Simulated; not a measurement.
# C2N2O3: geometry and frequencies

Wanted for C2N2O3: geometry and frequencies.

Program: an electronic-structure code. Level of theory: the levels named in each step. These are calculated values, not measurements.

## (1) The system as given

Bond lengths: N1–N2 1.098 Å, O3–C4 1.145 Å, C4–O5 1.142 Å, C6–O7 1.128 Å. Angles: O3–C4–O5 179.6°.

Structure file:

```xyz
7

N    -0.0951    2.6462   -0.2083
N     0.2267    2.0280   -1.0569
O    -0.7518   -0.5243    0.0646
C    -1.1926   -1.4918   -0.3603
O    -1.6370   -2.4533   -0.7879
C     1.6181   -0.6090    1.2597
O     1.9542    0.4626    1.1558
```

## (2) A rough first relaxation, PBE-D4/def2-SVP

The input, input.yaml:

```yaml
crystal:
  periodic: [false, false, false]
  atoms:
    - { symbol: "N", position_ang: [-0.09506, 2.64616, -0.20827] }
    - { symbol: "N", position_ang: [0.22674, 2.028, -1.05693] }
    - { symbol: O, position_ang: [-0.75178, -0.52427, 0.06461] }
    - { symbol: C, position_ang: [-1.19264, -1.49184, -0.36034] }
    - { symbol: O, position_ang: [-1.63702, -2.45326, -0.78789] }
    - { symbol: C, position_ang: [1.61806, -0.60901, 1.25967] }
    - { symbol: O, position_ang: [1.95417, 0.46263, 1.15578] }
basis:
  gaussian: { orbitals: def2-SVP }
hamiltonian:
  xc: pbe
  dispersion: d4
relax:
  f_tol: 0.03
  max_steps: 200
```

Command:

```sh
$ dft run input.yaml --threads 4 --pin off --max-ram 10240MiB --backend cpu --events-out ev --progress --plain --runs-dir out
```

Further steps of the session: Relaxation, PBE0-D4/def2-TZVPP; Frequencies, PBE0-D4/def2-TZVPP.

Q: Predict the outcome of this session. Wanted: N1–N2 at PBE0-D4/def2-TZVPP; O3–C4 at PBE0-D4/def2-TZVPP; C4–O5 at PBE0-D4/def2-TZVPP; frequencies at PBE0-D4/def2-TZVPP.

**Answer**, as computed:

```
                         quantity            value
      N1–N2 at PBE0-D4/def2-TZVPP          1.089 Å
      O3–C4 at PBE0-D4/def2-TZVPP          1.157 Å
      C4–O5 at PBE0-D4/def2-TZVPP          1.157 Å
frequencies at PBE0-D4/def2-TZVPP  10 to 2485 cm⁻¹
```

What this shows: The geometry at PBE0-D4/def2-TZVPP gives a rotational constant B of 0.053066 cm⁻¹ for the commonest isotopes; measured is 0.052808 cm⁻¹ (“Weakly-bound clusters of atmospheric molecules: infrared spectra and structural calculations of (CO2)n-(CO)m-(N2)p, (n, m, p) = (2, 1, 0), (2, 0, 1), (1, 2, 0), (1, 0, 2), (1, 1, 1), (1, 3, 0), (1, 0, 3), (1, 2, 1), (1, 1, 2)”, 2022, arxiv:2202.13233), a miss of +0.5 %. Ground-state constants hold zero-point motion. No mode is imaginary, so the geometry is a minimum.

**Sources of the measured values.**

“Weakly-bound clusters of atmospheric molecules: infrared spectra and structural calculations of (CO2)n-(CO)m-(N2)p, (n, m, p) = (2, 1, 0), (2, 0, 1), (1, 2, 0), (1, 0, 2), (1, 1, 1), (1, 3, 0), (1, 0, 3), (1, 2, 1), (1, 1, 2)”, 2022, arxiv:2202.13233 reports, for the gas of C2N2O3: rotational constant 0.052808 ± 0.000034 cm⁻¹.

Run times: 3 timed runs behind this (inputs of 7 atoms) took 17 s to 1.7 min of wall time each, on 4 threads of Intel Xeon 6975P-C (Granite Rapids). For example: PBE0-D4/def2-TZVPP vibrational analysis, 47 s; PBE0-D4/def2-TZVPP relaxation, 1.7 min. This isn't a like-for-like benchmark. The hosts were shared, so the times are rough. The program was a development build.
